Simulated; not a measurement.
# Pb: stress in a strained cell

Pb is deformed so: zz strain of -1 %. What stress and forces result, by LAPW, PAW and all-electron datasets made for the crystal?

Method: DFT LDA, scalar-relativistic.

## 1. The starting structure

It takes space group Fd-3m (No. 227, cubic). Conventional cell: a = 6.878 Å, b = 6.878 Å, c = 6.878 Å, α = 90.00°, β = 90.00°, γ = 90.00°. Around Pb (site symmetry -43m) lie 4 Pb at 2.98 Å.

Coordinates:

```
Pb
1.0
     0.00000    3.43900    3.43900
     3.43900    0.00000    3.43900
     3.43900    3.43900    0.00000
Pb
2
Cartesian
  0.0000 0.0000 0.0000
  1.7195 1.7195 1.7195
```

Atoms are numbered in the order of the input: Pb1, Pb2.

## 2. The deformed structure

Space group Fd-3m before, I4_1/amd after.

## 3. LAPW, all electrons

input.yaml reads:

```yaml
crystal:
  lattice:
    - [0.0, 3.4390000555, 3.4046100549]
    - [3.4390000555, 0.0, 3.4046100549]
    - [3.4390000555, 3.4390000555, 0.0]
  atoms:
    - { symbol: Pb, position: [0.0, 0.0, 0.0] }
    - { symbol: Pb, position: [0.25, 0.25, 0.25] }
kpoints:
  mp_grid: { grid: [8, 8, 8] }
  band_path:
    path:
      - [0.0, 0.0, 0.0]
      - [0.0, 0.5, 0.5]
      - [0.25, 0.75, 0.5]
      - [0.0, 0.5, 0.0]
      - [0.0, 0.0, 0.0]
      - [0.5, 0.5, 0.0]
      - [0.3775380063, 0.6224619937, 0.0]
      - [-0.3775380063, 0.3775380063, 0.0]
      - [0.0, 0.0, 0.0]
    npoints: 5
scf:
  occupations: { method: fermi_dirac, width: 0.05 }
hamiltonian:
  xc: lda
  pseudopotentials: { kind: all_electron, lapw: { basis_error: 0.00025 } }
output:
  forces: true
  stress: true
  eigenvalues: true
```

Command:

```sh
$ dft run input.yaml --threads 1 --pin off --max-ram 3072MiB --backend cpu --events-out ev --progress --plain --runs-dir out
```

Log, cut to the lines that bear on the results:

```text
LAPW: plane waves up to 8.401 Å⁻¹, error target 2.5e-4 eV per atom; small_component_spin mean_spin; Pb in spheres of 1.484 Å, 36 of its electrons in bands, Dirac shells []
[...]
Pseudopotentials: kind: all_electron
Pseudopotential: Pb, LAPW, valence charge 36, Koelling and Harmon's equation, gaussian nucleus
Functional definition: SPW92
[...]
Crystal: 2 atoms, lattice volume = 80.531 Å³
Basis set: ecut = 268.89565239494186 eV, 845 PW (Γ), exchange–correlation at level 2
Bands: 44, of which v1, the nominal top of the filled ones, is band 36 counted from 1 (35 counted from 0)
Symmetry: 16 space group operations
Space group: I41/amd (ITA 141), of the structure as read, at distance tolerance 4.3e-5 Å
k-points: 59 of 512
[...]
SCF iter   1: F=—  HF=-1135524.964902 eV  |F-HF|=—  |Δ(HF+E_count)|=         —  Δρ=1.13e-2  dr2=1.46e-1  ethr=2.02e-4  ⟨swp⟩=2.9  Hψ=15953  notcnv=0
[...]
the basis was enlarged: its passes take 215.7 KiB over the memory plan, 1 of 1 planned eigensolver slots
[...]
SCF iter   7: F=-1135524.904474 eV  HF=-1135524.904474 eV  |F-HF|=0.00e0  |Δ(HF+E_count)|=   1.91e-8  Δρ=1.08e-6  dr2=9.23e-10  ethr=5.80e-11  ⟨swp⟩=3.0  Hψ=7431  notcnv=0
[...]
NSCF: frozen V_eff on 41 k-points
SCF converged after 7 iterations
Free energy (F): -1135524.904474 eV
[...]
E sigma→0 (E₀):  -1135524.902446 eV
Entropy (-TS):   -0.004057 eV (-2.029 meV/atom)
Fermi energy:    10.422032 eV
[...]
--- Forces (eV/Å), atoms counted from 1 ---
  atom   1  Pb     0.00000000     0.00000000     0.00000000
  atom   2  Pb    -0.00000000     0.00000000     0.00000000
[...]
--- Stress (GPa, compression-positive) ---
       -0.467106       0.000000       0.000000
        0.000000      -0.467106      -0.000000
        0.000000      -0.000000      -0.352550
  P = ⅓ Tr σ = -0.4289 GPa (-4.289 kbar)
--- Band table (eV; the first three rows and the last of 59) ---
[...]
```

Run time: 54 s. Hardware: 1 thread of Arm Neoverse V1, shared host; peak memory 0.49 GiB.

Result: pressure -0.43 GPa; no gap.

## 4. PAW on the default files

input.yaml reads:

```yaml
crystal:
  lattice:
    - [0.0, 3.4390000555, 3.4046100549]
    - [3.4390000555, 0.0, 3.4046100549]
    - [3.4390000555, 3.4390000555, 0.0]
  atoms:
    - { symbol: Pb, position: [0.0, 0.0, 0.0] }
    - { symbol: Pb, position: [0.25, 0.25, 0.25] }
kpoints:
  mp_grid: { grid: [8, 8, 8] }
scf:
  occupations: { method: fermi_dirac, width: 0.05 }
hamiltonian:
  xc: lda
  pseudopotentials: { kind: paw }
output:
  forces: true
  stress: true
  eigenvalues: true
  efg: { contact_densities: true }
```

Command:

```sh
$ dft run input.yaml --threads 1 --pin off --max-ram 3072MiB --backend cpu --events-out ev --progress --plain --runs-dir out
```

Log, cut to the lines that bear on the results:

```text
Pb: output.efg is read without spin–orbit coupling, which moves field gradients at and beside such atoms by some per cent and up to a factor of two; PAW files take it under magnetization.noncollinear and magnetization.spin_orbit
[...]
Pseudopotentials: kind: paw
Pseudopotential: Pb, paw, valence charge 14, recommended cutoff 420 eV (normal)
[... 1 set-up line as earlier in the session ...]
[...]
Crystal: 2 atoms, lattice volume = 80.531 Å³
Basis set: ecut = 420 eV, 1559 PW (Γ)
Bands: 18, of which v1, the nominal top of the filled ones, is band 14 counted from 1 (13 counted from 0)
[... 2 set-up lines as earlier in the session ...]
k-points: 59 of 512
[...]
SCF iter   1: F=—  HF=-23204.091327 eV  |F-HF|=—  |Δ(HF+E_count)|=         —  Δρ=4.07e-3  dr2=9.73e-3  ethr=1.77e-3  ⟨swp⟩=6.1  Hψ=5628  notcnv=0
[...]
  atom   1  Pb     0.00000000     0.00000000     0.00000000
  atom   2  Pb     0.00000000     0.00000000     0.00000000
[...]
--- Stress (GPa, compression-positive) ---
       -0.472693       0.000000       0.000000
        0.000000      -0.472693       0.000000
        0.000000       0.000000      -0.358107
  P = ⅓ Tr σ = -0.4345 GPa (-4.345 kbar)
--- PAW observables at the nuclei: V_zz in 10²¹ V/m², potentials from the cell's mean, atoms counted from 1 ---
  atom   1  Pb V_zz =    +0.845036   η = 0.0000   by run symmetry: allowed
            electrostatic potential = -17476.988188 V   contact ρ = 16468865.497484 e/Å³
  atom   2  Pb V_zz =    +0.845036   η = 0.0000   by run symmetry: allowed
            electrostatic potential = -17476.988188 V   contact ρ = 16468865.497484 e/Å³
--- Band table (eV; the first three rows and the last of 59) ---
  k-point 0: bands = ["-10.3113", "-10.3050", "-10.3050", "-10.2273", "-10.2240", "-9.7846", "-9.7846", "-9.7767", "-9.7559", "-9.7513", "-4.4144", "2.8520", "7.2135", "7.2135", "7.2768", "9.2080", "9.2517", "9.2517"]
[...]
```

Run time: 7.3 s. Hardware: 1 thread of Arm Neoverse V1, shared host; peak memory 0.4 GiB.

Read from it: pressure -0.43 GPa; no gap; Vzz Pb1 0.85 (η = 0.00) (10²¹ V/m²).

## 5. All-electron PAW on datasets made for the crystal

input.yaml: that of step 4 with these lines changed.

```diff
@@ -14,3 +14,3 @@
   xc: lda
-  pseudopotentials: { kind: paw }
+  pseudopotentials: { kind: all_electron, datasets: crystal }
 output:
```

Command:

```sh
$ dft run input.yaml --threads 1 --pin off --max-ram 3072MiB --backend cpu --events-out ev --progress --plain --runs-dir out
```

Log, cut to the lines that bear on the results:

```text
[...]
band count auto-derived: 19 (N_el = 28.0; filled up to band 14; 18 by the electrons, moments and atoms)
Pb: output.efg is read without spin–orbit coupling, which moves field gradients at and beside such atoms by some per cent and up to a factor of two; PAW files take it under magnetization.noncollinear and magnetization.spin_orbit
[...]
[... 1 set-up line as earlier in the session ...]
Pseudopotential: Pb, paw, valence charge 14, recommended cutoff 240 eV (normal), Koelling and Harmon's equation, gaussian nucleus
[... 1 set-up line as earlier in the session ...]
[...]
Crystal: 2 atoms, lattice volume = 80.531 Å³
Basis set: ecut = 240 eV, 661 PW (Γ)
Bands: 19, of which v1, the nominal top of the filled ones, is band 14 counted from 1 (13 counted from 0)
[... 2 set-up lines as earlier in the session ...]
k-points: 59 of 512
[...]
  atom   1  Pb     0.00000000     0.00000000     0.00000000
  atom   2  Pb    -0.00000000     0.00000000     0.00000000
[...]
--- Stress (GPa, compression-positive) ---
       -0.467108       0.000000       0.000000
        0.000000      -0.467108       0.000000
        0.000000       0.000000      -0.352636
  P = ⅓ Tr σ = -0.4290 GPa (-4.290 kbar)
--- PAW observables at the nuclei: V_zz in 10²¹ V/m², potentials from the cell's mean, atoms counted from 1 ---
  atom   1  Pb V_zz =    +0.847069   η = 0.0000   by run symmetry: allowed
            electrostatic potential = -17470.245119 V   contact ρ = 16457087.234021 e/Å³
  atom   2  Pb V_zz =    +0.847069   η = 0.0000   by run symmetry: allowed
            electrostatic potential = -17470.245119 V   contact ρ = 16457087.234021 e/Å³
--- Band table (eV; the first three rows and the last of 59) ---
  k-point 0: bands = ["-6.7665", "-6.7601", "-6.7601", "-6.6823", "-6.6788", "-6.2394", "-6.2394", "-6.2316", "-6.2104", "-6.2060", "-0.8702", "6.4009", "10.7577", "10.7577", "10.8210", "12.7525", "12.7961"]
[...]
```

Run time: 9.1 s. Hardware: 1 thread of Arm Neoverse V1, shared host; peak memory 0.4 GiB.

In short: pressure -0.43 GPa; no gap; Vzz Pb1 0.85 (η = 0.00) (10²¹ V/m²).

## 6. Side by side

Stress (GPa, compression positive):

```csv
method,xx,yy,zz,yz,xz,xy
LAPW,-0.47,-0.47,-0.35,0.00,0.00,0.00
PAW,-0.47,-0.47,-0.36,0.00,0.00,0.00
crystal datasets,-0.47,-0.47,-0.35,0.00,0.00,0.00
```

| method | pressure (GPa) | Vzz Pb1 (10²¹ V/m²) | SCF cycles, all passes |
| --- | --- | --- | --- |
| LAPW | -0.43 | – | 7 |
| PAW | -0.43 | 0.85 | 6 |
| crystal datasets | -0.43 | 0.85 | 9 |

## 7. What came out

```
                                 quantity                                              value
                                 pressure  LAPW -0.43, PAW -0.43, crystal datasets -0.43 GPa
largest shear or deviatoric stress (LAPW)                                           0.08 GPa
```

**Reading.** The largest part of the stress beyond the pressure is 0.08 GPa in size, in the zz component; the atoms are carried along and not relaxed. No run of the undeformed cell stands beside it, so the pressure holds what the given cell had before the change. PAW: stress within 0.01 GPa of LAPW. Crystal datasets: stress within 0.01 GPa of LAPW. Spin-orbit coupling is left out, though the cell holds Pb; in elements this heavy it can shift bands and gaps by tenths of an eV.
